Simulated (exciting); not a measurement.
# HfB (Fm-3m) in exciting: equation of state

Aim: energy against volume of HfB in PBEsol, for its equilibrium volume and stiffness.

All numbers are computed with exciting (release sodium); they aren't measurements. Logs are shortened: lines on timing, memory, paths and dates and some standing lists are left out, and cuts for length are marked.

### 1 Starting point

The structure is cubic, space group Fm-3m (No. 225). Conventional cell: a = 4.620 Å, b = 4.620 Å, c = 4.620 Å, α = 90.00°, β = 90.00°, γ = 90.00°. Hf (site symmetry m-3m) is surrounded by 6 B at 2.31 Å. B (site symmetry m-3m) has 6 Hf at 2.31 Å as nearest neighbours.

### 2 Equation of state, PBEsol, 11.59 Å³/atom (volume scaled by 0.94)

input.xml

```xml
<input>
  <title>HfB</title>
  <structure speciespath="./" tshift="false">
    <crystal scale="1">
      <basevect>0.000000000000 4.276155254756 4.276155254756</basevect>
      <basevect>4.276155254756 0.000000000000 4.276155254756</basevect>
      <basevect>4.276155254756 4.276155254756 0.000000000000</basevect>
    </crystal>
    <species speciesfile="Hf.xml" rmt="2.3">
      <atom coord="0.500000000000 0.500000000000 0.500000000000"/>
    </species>
    <species speciesfile="B.xml" rmt="1.45">
      <atom coord="0.000000000000 0.000000000000 0.000000000000"/>
    </species>
  </structure>
  <groundstate do="fromscratch" ngridk="10 10 10" rgkmax="7" gmaxvr="14" lmaxapw="10" lmaxmat="10" lmaxvr="8" xctype="GGA_PBE_SOL" stype="Fermi Dirac" swidth="0.00183747" nempty="14" ValenceRelativity="iora*" epsengy="1e-05" epspot="1e-05" maxscl="60" outputlevel="normal"/>
</input>
```

Potentials or basis: all-electron LAPW+lo, shipped species files, valence relativity iora*.

Command:

```sh
> OMP_NUM_THREADS=1 exciting_smp
```

INFO.OUT:

```text
================================================================================
EXCITING SODIUM started
All units are atomic (Hartree, Bohr, etc.)
================================================================================

********************************************************************************
* Ground-state run starting from atomic densities                              *
********************************************************************************

++++++++++++++++++++++++++++++++++++++++++++++++++++++++++++++++++++++++++++++++
+ Starting initialization                                                      +
++++++++++++++++++++++++++++++++++++++++++++++++++++++++++++++++++++++++++++++++

 Lattice vectors (cartesian) :
      0.0000000000      4.2761552548      4.2761552548
      4.2761552548      0.0000000000      4.2761552548
      4.2761552548      4.2761552548      0.0000000000

 Reciprocal lattice vectors (cartesian) :
     -0.7346769391      0.7346769391      0.7346769391
      0.7346769391     -0.7346769391      0.7346769391
      0.7346769391      0.7346769391     -0.7346769391

 Unit cell volume                           :     156.3833060021
 Brillouin zone volume                      :       1.5861681134

 Species :    1 (Hf)
     parameters loaded from                 :    Hf.xml
     name                                   :    hafnium
     nuclear charge                         :     -72.00000000
     electronic charge                      :      72.00000000
     atomic mass                            :  325367.36570000
     muffin-tin radius                      :       2.30000000
     # of radial points in muffin-tin       :     450

     atomic positions (lattice) :
       1 :   0.50000000  0.50000000  0.50000000

 Species :    2 (B)
     parameters loaded from                 :    B.xml
     name                                   :    boron
     nuclear charge                         :      -5.00000000
     electronic charge                      :       5.00000000
     atomic mass                            :   19707.24741000
     muffin-tin radius                      :       1.45000000
     # of radial points in muffin-tin       :     250

     atomic positions (lattice) :
       1 :   0.00000000  0.00000000  0.00000000

 Total number of atoms per unit cell        :       2

 Spin treatment                             :    spin-unpolarised

 Number of Bravais lattice symmetries       :      48
 Number of crystal symmetries               :      48

 k-point grid                               :      10   10   10
 Total number of k-points                   :      47
 k-point set is reduced with crystal symmetries

 R^MT_min * |G+k|_max (rgkmax)              :       7.00000000
 Species with R^MT_min                      :       2 (B)
 Maximum |G+k| for APW functions            :       4.82758621
 Maximum |G| for potential and density      :      14.00000000

 G-vector grid sizes                        :      27    27    27
 Total number of G-vectors                  :    7343

 Maximum angular momentum used for
     APW functions                          :      10
     computing H and O matrix elements      :      10
     potential and density                  :       8
     inner part of muffin-tin               :       2

 Total nuclear charge                       :     -77.00000000
 Total electronic charge                    :      77.00000000
 Total core charge                          :      48.00000000
 Total valence charge                       :      29.00000000

 Number of empty states                     :      14
 Total number of valence states             :      29

 Maximum Hamiltonian size                   :     338
 Maximum number of plane-waves              :     307
 Total number of local-orbitals             :      31

 Exchange-correlation type                  :      22
     PBEsol, Phys. Rev. Lett. 100, 136406 (2008)
     Generalised gradient approximation (GGA)

 Smearing scheme                            :    Fermi-Dirac
 Smearing width                             :       0.00183747

 Using multisecant Broyden potential mixing

++++++++++++++++++++++++++++++++++++++++++++++++++++++++++++++++++++++++++++++++
+ Ending initialization                                                        +
++++++++++++++++++++++++++++++++++++++++++++++++++++++++++++++++++++++++++++++++

********************************************************************************
* Groundstate module started                                                   *
********************************************************************************
 Output level for this task is set to normal

++++++++++++++++++++++++++++++++++++++++++++++++++++++++++++++++++++++++++++++++
+ Self-consistent loop started                                                 +
++++++++++++++++++++++++++++++++++++++++++++++++++++++++++++++++++++++++++++++++
 Density and potential initialised from atomic data

++++++++++++++++++++++++++++++++++++++++++++++++++++++++++++++++++++++++++++++++
+ SCF iteration number :    1                                                  +
++++++++++++++++++++++++++++++++++++++++++++++++++++++++++++++++++++++++++++++++
 Total energy                               :    -15097.09995981
 _______________________________________________________________
 Fermi energy                               :         0.41567189
 Kinetic energy                             :     16920.76171575
 Coulomb energy                             :    -31708.78770904
 Exchange energy                            :      -304.00792407
 Correlation energy                         :        -5.06604245

 DOS at Fermi energy (states/Ha/cell)       :        23.25116925

 Electron charges :
     core                                   :        48.00000000
     core leakage                           :         0.00079617
     valence                                :        29.00000000
     interstitial                           :         4.29302771
     charge in muffin-tin spheres :
                  atom     1    Hf          :        69.16726904
                  atom     2     B          :         3.53970325
     total charge in muffin-tins            :        72.70697229
     total charge                           :        77.00000000
[... 238 lines left out ...]
 Electron charges :
     core                                   :        48.00000000
     core leakage                           :         0.00081685
     valence                                :        29.00000000
     interstitial                           :         4.25112813
     charge in muffin-tin spheres :
                  atom     1    Hf          :        69.49030809
                  atom     2     B          :         3.25856379
     total charge in muffin-tins            :        72.74887187
     total charge                           :        77.00000000

 RMS change in effective potential (target) :  0.839992E-01  ( 0.100000E-04)
 Absolute change in total energy   (target) :  0.461903E-01  ( 0.100000E-04)
 Charge distance                   (target) :  0.367037E-03  ( 0.100000E-04)

++++++++++++++++++++++++++++++++++++++++++++++++++++++++++++++++++++++++++++++++
[... 14 further cycles ...]
+ SCF iteration number :   25                                                  +
++++++++++++++++++++++++++++++++++++++++++++++++++++++++++++++++++++++++++++++++
 Total energy                               :    -15118.03049022
 _______________________________________________________________
 Fermi energy                               :         0.44980357
 Kinetic energy                             :     16907.47818144
 Coulomb energy                             :    -31716.07888608
 Exchange energy                            :      -304.35244908
 Correlation energy                         :        -5.07733650

 DOS at Fermi energy (states/Ha/cell)       :        22.94089762

 Electron charges :
     core                                   :        48.00000000
     core leakage                           :         0.00081625
     valence                                :        29.00000000
     interstitial                           :         4.25271514
     charge in muffin-tin spheres :
                  atom     1    Hf          :        69.48408247
                  atom     2     B          :         3.26320240
     total charge in muffin-tins            :        72.74728486
     total charge                           :        77.00000000
[... 242 lines left out ...]
 Electron charges :
     core                                   :        48.00000000
     core leakage                           :         0.00081625
     valence                                :        29.00000000
     interstitial                           :         4.25271713
     charge in muffin-tin spheres :
                  atom     1    Hf          :        69.48407879
                  atom     2     B          :         3.26320408
     total charge in muffin-tins            :        72.74728287
     total charge                           :        77.00000000

 RMS change in effective potential (target) :  0.831342E-06  ( 0.100000E-04)
 Absolute change in total energy   (target) :  0.926630E-06  ( 0.100000E-04)
 Charge distance                   (target) :  0.956984E-09  ( 0.100000E-04)

++++++++++++++++++++++++++++++++++++++++++++++++++++++++++++++++++++++++++++++++
| Convergency criteria checked for the last 2 iterations                       +
| Convergence targets achieved. Performing final SCF iteration                 +
++++++++++++++++++++++++++++++++++++++++++++++++++++++++++++++++++++++++++++++++
 Total energy                               :    -15118.03071824
 _______________________________________________________________
 Fermi energy                               :         0.44980319
 Kinetic energy                             :     16907.47815449
 Coulomb energy                             :    -31716.07908032
 Exchange energy                            :      -304.35245598
 Correlation energy                         :        -5.07733643

 DOS at Fermi energy (states/Ha/cell)       :        22.94160716

 Electron charges :
     core                                   :        48.00000000
     core leakage                           :         0.00081625
     valence                                :        29.00000000
     interstitial                           :         4.25271473
     charge in muffin-tin spheres :
                  atom     1    Hf          :        69.48407828
                  atom     2     B          :         3.26320699
     total charge in muffin-tins            :        72.74728527
     total charge                           :        77.00000000

++++++++++++++++++++++++++++++++++++++++++++++++++++++++++++++++++++++++++++++++
+ Self-consistent loop stopped                                                 +
++++++++++++++++++++++++++++++++++++++++++++++++++++++++++++++++++++++++++++++++
 STATE.OUT is written

********************************************************************************
* Groundstate module stopped                                                   *
********************************************************************************

--------------------------------------------------------------------------------
- CAUTION! Warnings have been written in file WARNING.OUT !                    -
--------------------------------------------------------------------------------
================================================================================
| EXCITING SODIUM stopped                                                      =
================================================================================
```

Run time: 4.3 min. Hardware: 1 thread of Arm Neoverse V1, shared host; peak memory 0.12 GiB.

Results:

```yaml
Free_energy: -411382.5806 eV
Band_gap_on_the_k_mesh: none (metal or under the smearing width)
All_electrons_inside_the_program's_atomic_spheres: Hf 69.48; B 3.26 (radii Hf 2.3, B 1.45 bohr)
```

Caveat: the log's total energy holds no entropy term; the free energy is that total less TS from the occupations.

### 3 Equation of state, PBEsol, 11.83 Å³/atom (volume scaled by 0.96)

input.xml: that of step 2 with these lines changed.

```diff
@@ -4,5 +4,5 @@
     <crystal scale="1">
-      <basevect>0.000000000000 4.276155254756 4.276155254756</basevect>
-      <basevect>4.276155254756 0.000000000000 4.276155254756</basevect>
-      <basevect>4.276155254756 4.276155254756 0.000000000000</basevect>
+      <basevect>0.000000000000 4.306270016450 4.306270016450</basevect>
+      <basevect>4.306270016450 0.000000000000 4.306270016450</basevect>
+      <basevect>4.306270016450 4.306270016450 0.000000000000</basevect>
     </crystal>
```

Potentials or basis: all-electron LAPW+lo, shipped species files, valence relativity iora*.

Command:

```sh
> OMP_NUM_THREADS=1 exciting_smp
```

Run time: 3.6 min. Hardware: 1 thread of Arm Neoverse V1, shared host; peak memory 0.13 GiB.

It converged, with:

```
Free energy                                       : -411382.6982 eV
Band gap on the k mesh                            : none (metal or under the smearing width)
All electrons inside the program's atomic spheres : Hf 69.45; B 3.25 (radii Hf 2.3, B 1.45 bohr)
```

Caveat: the log's total energy holds no entropy term; the free energy is that total less TS from the occupations.

### 4 Equation of state, PBEsol, 12.08 Å³/atom (volume scaled by 0.98)

input.xml: that of step 3 with these lines changed.

```diff
@@ -4,5 +4,5 @@
     <crystal scale="1">
-      <basevect>0.000000000000 4.306270016450 4.306270016450</basevect>
-      <basevect>4.306270016450 0.000000000000 4.306270016450</basevect>
-      <basevect>4.306270016450 4.306270016450 0.000000000000</basevect>
+      <basevect>0.000000000000 4.335969368909 4.335969368909</basevect>
+      <basevect>4.335969368909 0.000000000000 4.335969368909</basevect>
+      <basevect>4.335969368909 4.335969368909 0.000000000000</basevect>
     </crystal>
```

Command:

```sh
> OMP_NUM_THREADS=1 exciting_smp
```

Wall time 3.5 min (1 thread of Arm Neoverse V1, shared host); peak memory 0.13 GiB.

Results (log left out):

| Quantity | Value |
| --- | --- |
| Free energy | -411382.7962 eV |
| Band gap on the k mesh | none (metal or under the smearing width) |
| All electrons inside the program's atomic spheres | Hf 69.42; B 3.24 (radii Hf 2.3, B 1.45 bohr) |

Caveat: the log's total energy holds no entropy term; the free energy is that total less TS from the occupations.

### 5 Equation of state, PBEsol, 12.33 Å³/atom

input.xml: that of step 4 with these lines changed.

```diff
@@ -4,5 +4,5 @@
     <crystal scale="1">
-      <basevect>0.000000000000 4.335969368909 4.335969368909</basevect>
-      <basevect>4.335969368909 0.000000000000 4.335969368909</basevect>
-      <basevect>4.335969368909 4.335969368909 0.000000000000</basevect>
+      <basevect>0.000000000000 4.365267347886 4.365267347886</basevect>
+      <basevect>4.365267347886 0.000000000000 4.365267347886</basevect>
+      <basevect>4.365267347886 4.365267347886 0.000000000000</basevect>
     </crystal>
```

Command:

```sh
> OMP_NUM_THREADS=1 exciting_smp
```

Wall time 4 min (1 thread of Arm Neoverse V1, shared host); peak memory 0.13 GiB.

The run converged. Its results:

| Item | Value |
| --- | --- |
| Free energy | -411382.8764 eV |
| Band gap on the k mesh | none (metal or under the smearing width) |
| All electrons inside the program's atomic spheres | Hf 69.38; B 3.22 (radii Hf 2.3, B 1.45 bohr) |

Caveat: the log's total energy holds no entropy term; the free energy is that total less TS from the occupations.

### 6 Equation of state, PBEsol, 12.57 Å³/atom (volume scaled by 1.02)

input.xml: that of step 5 with these lines changed.

```diff
@@ -4,5 +4,5 @@
     <crystal scale="1">
-      <basevect>0.000000000000 4.365267347886 4.365267347886</basevect>
-      <basevect>4.365267347886 0.000000000000 4.365267347886</basevect>
-      <basevect>4.365267347886 4.365267347886 0.000000000000</basevect>
+      <basevect>0.000000000000 4.394177245713 4.394177245713</basevect>
+      <basevect>4.394177245713 0.000000000000 4.394177245713</basevect>
+      <basevect>4.394177245713 4.394177245713 0.000000000000</basevect>
     </crystal>
```

Potentials or basis: all-electron LAPW+lo, shipped species files, valence relativity iora*.

Command:

```sh
> OMP_NUM_THREADS=1 exciting_smp
```

Wall time 4.7 min (1 thread of Arm Neoverse V1, shared host); peak memory 0.13 GiB.

The run converged. Its results:

```
Free energy                                       : -411382.9405 eV
Band gap on the k mesh                            : none (metal or under the smearing width)
All electrons inside the program's atomic spheres : Hf 69.35; B 3.21 (radii Hf 2.3, B 1.45 bohr)
```

Caveat: the log's total energy holds no entropy term; the free energy is that total less TS from the occupations.

### 7 Equation of state, PBEsol, 12.82 Å³/atom (volume scaled by 1.04)

input.xml: that of step 6 with these lines changed.

```diff
@@ -4,5 +4,5 @@
     <crystal scale="1">
-      <basevect>0.000000000000 4.394177245713 4.394177245713</basevect>
-      <basevect>4.394177245713 0.000000000000 4.394177245713</basevect>
-      <basevect>4.394177245713 4.394177245713 0.000000000000</basevect>
+      <basevect>0.000000000000 4.422711663653 4.422711663653</basevect>
+      <basevect>4.422711663653 0.000000000000 4.422711663653</basevect>
+      <basevect>4.422711663653 4.422711663653 0.000000000000</basevect>
     </crystal>
```

Command:

```sh
> OMP_NUM_THREADS=1 exciting_smp
```

It took 5.2 min on 1 thread of Arm Neoverse V1, shared host; peak memory 0.13 GiB.

The run converged. Its results:

```yaml
Free_energy: -411382.9898 eV
Band_gap_on_the_k_mesh: none (metal or under the smearing width)
All_electrons_inside_the_program's_atomic_spheres: Hf 69.33; B 3.20 (radii Hf 2.3, B 1.45 bohr)
```

Caveat: the log's total energy holds no entropy term; the free energy is that total less TS from the occupations.

### 8 Equation of state, PBEsol, 13.07 Å³/atom (volume scaled by 1.06)

input.xml: that of step 7 with these lines changed.

```diff
@@ -4,5 +4,5 @@
     <crystal scale="1">
-      <basevect>0.000000000000 4.422711663653 4.422711663653</basevect>
-      <basevect>4.422711663653 0.000000000000 4.422711663653</basevect>
-      <basevect>4.422711663653 4.422711663653 0.000000000000</basevect>
+      <basevect>0.000000000000 4.450882561214 4.450882561214</basevect>
+      <basevect>4.450882561214 0.000000000000 4.450882561214</basevect>
+      <basevect>4.450882561214 4.450882561214 0.000000000000</basevect>
     </crystal>
```

Command:

```sh
> OMP_NUM_THREADS=1 exciting_smp
```

Run time: 4.7 min. Hardware: 1 thread of Arm Neoverse V1, shared host; peak memory 0.13 GiB.

It converged, with:

- Free energy: -411383.0255 eV
- Band gap on the k mesh: none (metal or under the smearing width)
- All electrons inside the program's atomic spheres: Hf 69.30; B 3.19 (radii Hf 2.3, B 1.45 bohr)

Caveat: the log's total energy holds no entropy term; the free energy is that total less TS from the occupations.

### 9 Equation of state, PBEsol

Potentials or basis: all-electron LAPW+lo, shipped species files, valence relativity iora*.

This step only gathers the single runs of the series.

What came out:

```
Equilibrium volume : outside the volumes run
```

Energy against volume, from the lowest point:
```tsv
volume (Å³/atom)	energy (meV/atom)
11.587	222.49
11.833	163.64
12.080	114.67
12.326	74.58
12.573	42.53
12.819	17.89
13.066	0.00
```

Caveat: the minimum lies near or beyond the end of the volumes run. Spin-orbit coupling is left out, which matters for the levels of Hf.
